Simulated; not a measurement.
# Te: response to strain

Aim: deform Te (equal xx and yy strain of +3 %) and compute stress, forces and field gradients with LAPW, PAW and all-electron datasets made for the crystal.

Computed with an electronic-structure code (DFT PBE, scalar-relativistic, unless a step's input says otherwise).

### 1 The starting structure

Symmetry: P3_121, No. 152, trigonal system. The conventional cell has a = 4.458 Å, b = 4.458 Å, c = 5.925 Å, α = 90.00°, β = 90.00°, γ = 120.00°. Around Te (site symmetry 2) lie 2 Te at 2.79 Å.

Structure file:

```
CELL_PARAMETERS angstrom
4.45800 0.00000 0.00000
-2.22900 3.86074 0.00000
0.00000 0.00000 5.92500
ATOMIC_POSITIONS crystal
Te 0.74500 0.00000 0.33333
Te 0.00000 0.74500 0.66667
Te 0.25500 0.25500 0.00000
```

Atoms are numbered in the order of the input: Te1, Te2, Te3.

### 2 After the deformation

Space group P3_121 before, P3_121 after.

### 3 Full-potential LAPW

Input file input.yaml:

```yaml
crystal:
  lattice:
    - [4.5917394425, 0.0, 0.0]
    - [-2.2958697213, 3.9765630047, 0.0]
    - [0.0, 0.0, 5.925]
  atoms:
    - { symbol: Te, position: [0.745, 0.0, 0.3333333333] }
    - { symbol: Te, position: [0.0, 0.745, 0.6666666667] }
    - { symbol: Te, position: [0.255, 0.255, 0.0] }
kpoints:
  mp_grid: { grid: [9, 9, 6] }
  band_path:
    path:
      - [0.0, 0.0, 0.0]
      - [0.5, 0.0, 0.0]
      - [0.3333333333, 0.3333333333, 0.0]
      - [0.0, 0.0, 0.0]
      - [0.0, 0.0, 0.5]
      - [0.5, 0.0, 0.5]
      - [0.3333333333, 0.3333333333, 0.5]
      - [0.0, 0.0, 0.5]
      - [0.5, 0.0, 0.5]
    npoints: 5
scf:
  occupations: { method: fermi_dirac, width: 0.08 }
hamiltonian:
  xc: pbe
  pseudopotentials: { kind: all_electron, lapw: { basis_error: 0.0005 } }
output:
  forces: true
  stress: true
  eigenvalues: true
```

The run is started by

```bash
dft run input.yaml --threads 1 --pin off --max-ram 4096MiB --backend cpu --events-out ev --progress --plain --runs-dir out
```

What it wrote, shortened:

```text
LAPW: plane waves up to 8.286 Å⁻¹, error target 5.0e-4 eV per atom; small_component_spin mean_spin; Te in spheres of 1.415 Å, 24 of its electrons in bands, Dirac shells []
[...]
Pseudopotentials: kind: all_electron
Pseudopotential: Te, LAPW, valence charge 24, Koelling and Harmon's equation, gaussian nucleus
Functional definition: PBE
[...]
Crystal: 3 atoms, lattice volume = 108.187 Å³
Basis set: ecut = 261.5696049413255 eV, 1023 PW (Γ), exchange–correlation at level 2
Bands: 44, of which v1, the nominal top of the filled ones, is band 36 counted from 1 (35 counted from 0)
Symmetry: 6 space group operations
Space group: P3121 (ITA 152), of the structure as read, at distance tolerance 4.8e-5 Å
k-points: 62 of 486 (time reversal used)
[...]
SCF iter   1: F=—  HF=-554653.107068 eV  |F-HF|=—  |Δ(HF+E_count)|=         —  Δρ=1.26e-2  dr2=1.34e-1  ethr=1.87e-4  ⟨swp⟩=3.0  Hψ=17946  notcnv=0
[...]
the basis was enlarged: its passes take 774.0 KiB over the memory plan, 1 of 1 planned eigensolver slots
[...]
SCF iter   8: F=-554653.088498 eV  HF=-554653.088498 eV  |F-HF|=2.82e-8  |Δ(HF+E_count)|=   2.64e-7  Δρ=3.31e-6  dr2=1.84e-8  ethr=2.41e-10  ⟨swp⟩=3.0  Hψ=8520  notcnv=0
[...]
NSCF: frozen V_eff on 41 k-points
SCF converged after 8 iterations
Free energy (F): -554653.088498 eV
[...]
E sigma→0 (E₀):  -554653.087751 eV
Entropy (-TS):   -0.001495 eV (-0.498 meV/atom)
Fermi energy:    9.939514 eV
[...]
--- Forces (eV/Å), atoms counted from 1 ---
  atom   1  Te    -0.25352311    -0.00000000    -0.00000000
  atom   2  Te     0.12676156    -0.21955746     0.00000000
  atom   3  Te     0.12676156     0.21955746    -0.00000000
[...]
--- Stress (GPa, compression-positive) ---
        0.555274       0.000000       0.000000
        0.000000       0.555274       0.000000
        0.000000       0.000000       0.923238
  P = ⅓ Tr σ = 0.6779 GPa (6.779 kbar)
--- Band table (eV; the first three rows and the last of 62) ---
[...]
```

Run time: 87 s. Hardware: 1 thread of Intel Xeon Platinum 8375C at 2.90GHz (Ice Lake), shared host; peak memory 0.56 GiB.

Read from it: pressure 0.68 GPa; gap 0.31 eV, indirect from L–H to H; largest force 0.254 eV/Å.

### 4 PAW with frozen cores

Input file input.yaml:

```yaml
crystal:
  lattice:
    - [4.5917394425, 0.0, 0.0]
    - [-2.2958697213, 3.9765630047, 0.0]
    - [0.0, 0.0, 5.925]
  atoms:
    - { symbol: Te, position: [0.745, 0.0, 0.3333333333] }
    - { symbol: Te, position: [0.0, 0.745, 0.6666666667] }
    - { symbol: Te, position: [0.255, 0.255, 0.0] }
kpoints:
  mp_grid: { grid: [9, 9, 6] }
scf:
  occupations: { method: fermi_dirac, width: 0.08 }
hamiltonian:
  xc: pbe
  pseudopotentials: { kind: paw }
output:
  forces: true
  stress: true
  eigenvalues: true
  efg: { contact_densities: true }
```

The run is started by

```bash
dft run input.yaml --threads 1 --pin off --max-ram 4096MiB --backend cpu --events-out ev --progress --plain --runs-dir out
```

What it wrote, shortened:

```text
Te: output.efg is read without spin–orbit coupling, which moves field gradients at and beside such atoms by some per cent and up to a factor of two; PAW files take it under magnetization.noncollinear and magnetization.spin_orbit
[...]
Pseudopotentials: kind: paw
Pseudopotential: Te, paw, valence charge 16, recommended cutoff 420 eV (normal)
[... 1 set-up line as earlier in the session ...]
[...]
Crystal: 3 atoms, lattice volume = 108.187 Å³
Basis set: ecut = 420 eV, 2125 PW (Γ), exchange–correlation on 64×64×80 points (8 copies of the dense FFT grid, shifted against one another)
Bands: 29, of which v1, the nominal top of the filled ones, is band 24 counted from 1 (23 counted from 0)
[... 2 set-up lines as earlier in the session ...]
k-points: 62 of 486 (time reversal used)
[...]
  atom   1  Te    -0.25697267    -0.00000000     0.00000000
  atom   2  Te     0.12848633    -0.22254486     0.00000000
  atom   3  Te     0.12848633     0.22254486     0.00000000
[...]
--- Stress (GPa, compression-positive) ---
        0.544070       0.000000       0.000000
        0.000000       0.544070       0.000000
        0.000000       0.000000       0.919647
  P = ⅓ Tr σ = 0.6693 GPa (6.693 kbar)
--- PAW observables at the nuclei: V_zz in 10²¹ V/m², potentials from the cell's mean, atoms counted from 1 ---
  atom   1  Te V_zz =   -61.958961   η = 0.3156   by run symmetry: allowed
            electrostatic potential = -8646.225334 V   contact ρ = 1468779.323069 e/Å³
  atom   2  Te V_zz =   -61.958961   η = 0.3156   by run symmetry: allowed
            electrostatic potential = -8646.225334 V   contact ρ = 1468779.323061 e/Å³
  atom   3  Te V_zz =   -61.958961   η = 0.3156   by run symmetry: allowed
            electrostatic potential = -8646.225334 V   contact ρ = 1468779.323061 e/Å³
--- Band table (eV; the first three rows and the last of 62) ---
[...]
```

It took 12 s on 1 thread of Intel Xeon Platinum 8375C at 2.90GHz (Ice Lake), shared host; peak memory 0.47 GiB.

Read from it: pressure 0.67 GPa; gap on the k mesh 0.34 eV; largest force 0.257 eV/Å; Vzz Te1 -62.0 (η = 0.32) (10²¹ V/m²).

### 5 All-electron PAW on datasets made for the crystal

input.yaml, as its differences from that of step 4:

```diff
@@ -15,3 +15,3 @@
   xc: pbe
-  pseudopotentials: { kind: paw }
+  pseudopotentials: { kind: all_electron, datasets: crystal }
 output:
```

The run is started by

```bash
dft run input.yaml --threads 1 --pin off --max-ram 4096MiB --backend cpu --events-out ev --progress --plain --runs-dir out
```

What it wrote:

```text
hamiltonian.pseudopotentials.datasets: crystal makes datasets for this crystal and solves the spheres of its atoms anew in each pass: cutoff 140.0 eV, the density's 700.0 eV; for an error of 0.50 meV an atom under PBE, 1.5 meV for the cell; an energy difference from a run of another recipe may be off by several times the error for the cell, under r2SCAN by more, where some 0.1 meV an atom stays at smaller errors; Te in spheres of 1.376 Å, 6 of its electrons in bands, 10 on its site; only band paths and densities of states list, in semicore columns, the levels of the semicore shells that are solved separately: 4d of Te
Te: output.efg is read without spin–orbit coupling, which moves field gradients at and beside such atoms by some per cent and up to a factor of two; PAW files take it under magnetization.noncollinear and magnetization.spin_orbit
Engine: dft
[... 1 set-up line as earlier in the session ...]
Pseudopotential: Te, paw, valence charge 16, recommended cutoff 140 eV (normal), Koelling and Harmon's equation, gaussian nucleus
[... 1 set-up line as earlier in the session ...]
  parameter kappa = 0.804
  parameter beta = 0.06672455060314922
  exchange = pbe_x(kappa = kappa, mu = beta*pi^2/3)
  correlation = pbe_c(beta = beta)
Crystal: 3 atoms, lattice volume = 108.187 Å³
Basis set: ecut = 140 eV, 413 PW (Γ), exchange–correlation on 40×40×54 points (8 copies of the dense FFT grid, shifted against one another)
Bands: 13, of which v1, the nominal top of the filled ones, is band 9 counted from 1 (8 counted from 0)
[... 2 set-up lines as earlier in the session ...]
k-points: 62 of 486 (time reversal used)
Non-local potential: Te, projectors of the file, l = 0: 1, l = 1: 1
PAW form: soft (Blöchl's): semilocal exchange-correlation on the pseudo side does not see the compensation charge
PAW one-centre angular grid: Te, 110 points (default); XC on its mesh's 1857 points in the sphere
Initial density: superposition of atomic densities (neutral atoms: chi_scale 0, normalization atom)
Initial wavefunctions: pseudopotential atomic-orbital guess
Functional: x = pbe(κ = 0.804, μ = 0.2195149727645171), c = pbe(β = 0.06672455060314922)
iter 1 solved again at ethr=1.22e-3 eV; its pass at ethr=1.00e-1 eV (dr2=2.19e-1 eV) is discarded
SCF iter   1: F=—  HF=-554653.104700 eV  |F-HF|=—  |Δ(HF+E_count)|=         —  Δρ=1.62e-2  dr2=2.15e-1  ethr=1.22e-3  ⟨swp⟩=5.4  Hψ=5665  notcnv=0
preconditioner: auto → Resta (q_TF=auto, 2.023 Å⁻¹)  ε∞=4.7  [insulator: Δε(μ)=0.393 eV  Ē_g=7.925 eV  σ=0.080 eV  W_gap=0.79  n_scr=20 (ndim 8)  ℏωp=15.1 eV  f_vac=0.000  D(μ)=0.04/eV (n_scr^D=0)  ε∞_Penn≈4.7]
SCF iter   2: F=—  HF=-554653.088025 eV  |F-HF|=—  |Δ(HF+E_count)|=   1.67e-2  Δρ=8.81e-3  dr2=6.36e-2  ethr=1.19e-3  ⟨swp⟩=2.0  Hψ=1458  notcnv=0  defer=2
iter 3 solved again at ethr=6.56e-6 eV; its pass at ethr=3.54e-4 eV (dr2=1.18e-3 eV) is discarded
SCF iter   3: F=—  HF=-554653.088597 eV  |F-HF|=—  |Δ(HF+E_count)|=   5.72e-4  Δρ=1.18e-3  dr2=1.14e-3  ethr=6.56e-6  ⟨swp⟩=2.6  Hψ=3896  notcnv=0  defer=1
SCF iter   4: F=—  HF=-554653.088865 eV  |F-HF|=—  |Δ(HF+E_count)|=   2.68e-4  Δρ=4.16e-4  dr2=1.80e-4  ethr=6.33e-6  ⟨swp⟩=2.0  Hψ=1406  notcnv=0  defer=1
SCF iter   5: F=—  HF=-554653.089005 eV  |F-HF|=—  |Δ(HF+E_count)|=   1.40e-4  Δρ=1.95e-4  dr2=3.93e-5  ethr=9.97e-7  ⟨swp⟩=3.0  Hψ=1588  notcnv=0  defer=1
SCF iter   6: F=—  HF=-554653.089002 eV  |F-HF|=—  |Δ(HF+E_count)|=   2.62e-6  Δρ=2.77e-5  dr2=1.29e-6  ethr=2.18e-7  ⟨swp⟩=2.8  Hψ=1471  notcnv=0  defer=1
SCF iter   7: F=—  HF=-554653.089005 eV  |F-HF|=—  |Δ(HF+E_count)|=   2.78e-6  Δρ=7.27e-6  dr2=1.13e-7  ethr=7.18e-9  ⟨swp⟩=3.4  Hψ=1868  notcnv=0
SCF iter   8: F=—  HF=-554653.089005 eV  |F-HF|=—  |Δ(HF+E_count)|=   1.84e-7  Δρ=1.27e-6  dr2=2.80e-9  ethr=6.28e-10  ⟨swp⟩=3.0  Hψ=1879  notcnv=0
SCF iter   9: F=-554653.089012 eV  HF=-554653.089012 eV  |F-HF|=7.15e-8  |Δ(HF+E_count)|=   6.37e-6  Δρ=1.31e-5  dr2=4.81e-8  ethr=1.56e-11  ⟨swp⟩=4.1  Hψ=2527  notcnv=0
SCF 1 converged in 9 iterations: F = -554653.089004 eV  dr2 = 4.81e-8
  Residual-converged pass: ⟨swp⟩=2.0  Hψ=1133  notcnv=0  max |occ|·‖R‖ = 6.3e-6 eV (tolerance 6.5e-6 eV)  dr2=4.79e-8  dr2_onsite=2.77e-9  max |Δocc| = 7.4e-9
SCF converged after 9 iterations
Free energy (F): -554653.089004 eV
Harris-Foulkes:  -554653.089004 eV  (|F-HF|=7.15e-8)
Internal energy: -554653.087509 eV  (E = F + TS)
E sigma→0 (E₀):  -554653.088256 eV
Entropy (-TS):   -0.001495 eV (-0.498 meV/atom)
Past the cutoff: the bands carry plane waves up to 1.75 times it, of which those up to 1.5 times it add -0.000248 eV an atom, each by itself; the spheres take 0.000137 eV an atom off the energy for waves past 1.75 times it
By the cutoff:   a pressure is off by up to 0.005 GPa (1.2 times the spheres' own share and the shells' term, over an atom's volume, and 0.004 GPa: a bound that held against runs at twice the plane waves)
Past the cutoffs: a stress includes 0.0008 GPa for waves and charges beyond them, in addition to the slope of what the spheres take
In the spheres:  the bands' charges fall short by 5.4e-7 e at most (sound up to 1e-3), those of shells solved beside the bands by 2.6e-7 e (sound up to 5e-4)
Fermi energy:    9.939562 eV
--- Per-component energies (eV) ---
  The terms above E_closure are by the made datasets' own strengths, without shells solved beside the bands.
--- Forces (eV/Å), atoms counted from 1 ---
  atom   1  Te    -0.25385969    -0.00000000     0.00000000
  atom   2  Te     0.12692985    -0.21984894     0.00000000
  atom   3  Te     0.12692985     0.21984894    -0.00000000
  max |Σ_I F_I| component: 5.55e-17 eV/Å
--- Stress (GPa, compression-positive) ---
        0.554869       0.000000       0.000000
        0.000000       0.554869       0.000000
        0.000000       0.000000       0.923423
  P = ⅓ Tr σ = 0.6777 GPa (6.777 kbar)
  It holds what live shells' own plane waves past their cutoff add
--- PAW observables at the nuclei: V_zz in 10²¹ V/m², potentials from the cell's mean, atoms counted from 1 ---
  atom   1  Te V_zz =   -61.616789   η = 0.3139   by run symmetry: allowed
            electrostatic potential = -8646.215526 V   contact ρ = 1468620.585320 e/Å³
  atom   2  Te V_zz =   -61.616789   η = 0.3139   by run symmetry: allowed
            electrostatic potential = -8646.215526 V   contact ρ = 1468620.585321 e/Å³
  atom   3  Te V_zz =   -61.616789   η = 0.3139   by run symmetry: allowed
            electrostatic potential = -8646.215526 V   contact ρ = 1468620.585321 e/Å³
--- Band table (eV; the first three rows and the last of 62) ---
  k-point 0: bands = ["-3.6159", "-0.4145", "-0.4145", "6.6959", "6.8803", "6.8803", "8.1507", "8.1507", "9.1273", "10.8216", "10.8216", "11.3601", "14.8166"]
  k-point 1: bands = ["-3.5171", "-1.3008", "0.4791", "6.4752", "6.7579", "7.1506", "8.1626", "8.2589", "9.0693", "10.6762", "10.6891", "11.1220", "14.6484"]
  k-point 2: bands = ["-3.2235", "-2.0932", "1.2162", "6.0505", "6.9215", "7.2253", "8.3364", "8.4030", "8.8929", "10.4452", "10.4825", "10.6920", "14.2500"]
  k-point 61: bands = ["-2.0428", "-2.0428", "0.0169", "4.8137", "5.1139", "5.1139", "8.7442", "9.6928", "9.6928", "10.0357", "11.3840", "11.3840", "15.5414"]
  guard bands above this table: 0 of the run's 13 bands, where the rule asks 2: the bands that hold charge and the lowest empty level above them stay in the table. A level can be missing at the table's top as with no guard band: raise scf.n_extra_bands
```

It took 12 s on 1 thread of Intel Xeon Platinum 8375C at 2.90GHz (Ice Lake), shared host; peak memory 0.59 GiB.

This run gives: pressure 0.68 GPa; gap on the k mesh 0.34 eV; largest force 0.254 eV/Å; Vzz Te1 -61.6 (η = 0.31) (10²¹ V/m²).

### 6 Side by side

Stress (GPa, compression positive):

```
          method    xx    yy    zz    yz    xz    xy
            LAPW  0.56  0.56  0.92  0.00  0.00  0.00
             PAW  0.54  0.54  0.92  0.00  0.00  0.00
crystal datasets  0.55  0.55  0.92  0.00  0.00  0.00
```

Forces (eV/Å):

```
atom  LAPW x  LAPW y  LAPW z   PAW x   PAW y  PAW z  crystal datasets x  crystal datasets y  crystal datasets z
 Te1  -0.254   0.000   0.000  -0.257   0.000  0.000              -0.254               0.000               0.000
 Te2   0.127  -0.220   0.000   0.128  -0.223  0.000               0.127              -0.220               0.000
 Te3   0.127   0.220   0.000   0.128   0.223  0.000               0.127               0.220               0.000
```

```
          method  pressure (GPa)  gap on the k mesh (eV)  largest force (eV/Å)  Vzz Te1 (10²¹ V/m²)  SCF cycles, all passes
            LAPW            0.68                    0.34                 0.254                    –                       8
             PAW            0.67                    0.34                 0.257               -61.96                       6
crystal datasets            0.68                    0.34                 0.254               -61.62                       9
```

### 7 Outcome

| quantity | value |
| --- | --- |
| pressure | LAPW 0.68, PAW 0.67, crystal datasets 0.68 GPa |
| largest shear or deviatoric stress (LAPW) | 0.25 GPa |

What this shows: The largest part of the stress beyond the pressure is 0.25 GPa in size, in the zz component; the atoms are carried along and not relaxed. No run of the undeformed cell stands beside it, so the pressure holds what the given cell had before the change. PAW: stress within 0.01 GPa of LAPW, forces within 3 meV/Å. Crystal datasets: stress within 0.01 GPa of LAPW, forces within 1 meV/Å. Spin-orbit coupling is left out, though the cell holds Te; in elements this heavy it can shift bands and gaps by tenths of an eV.
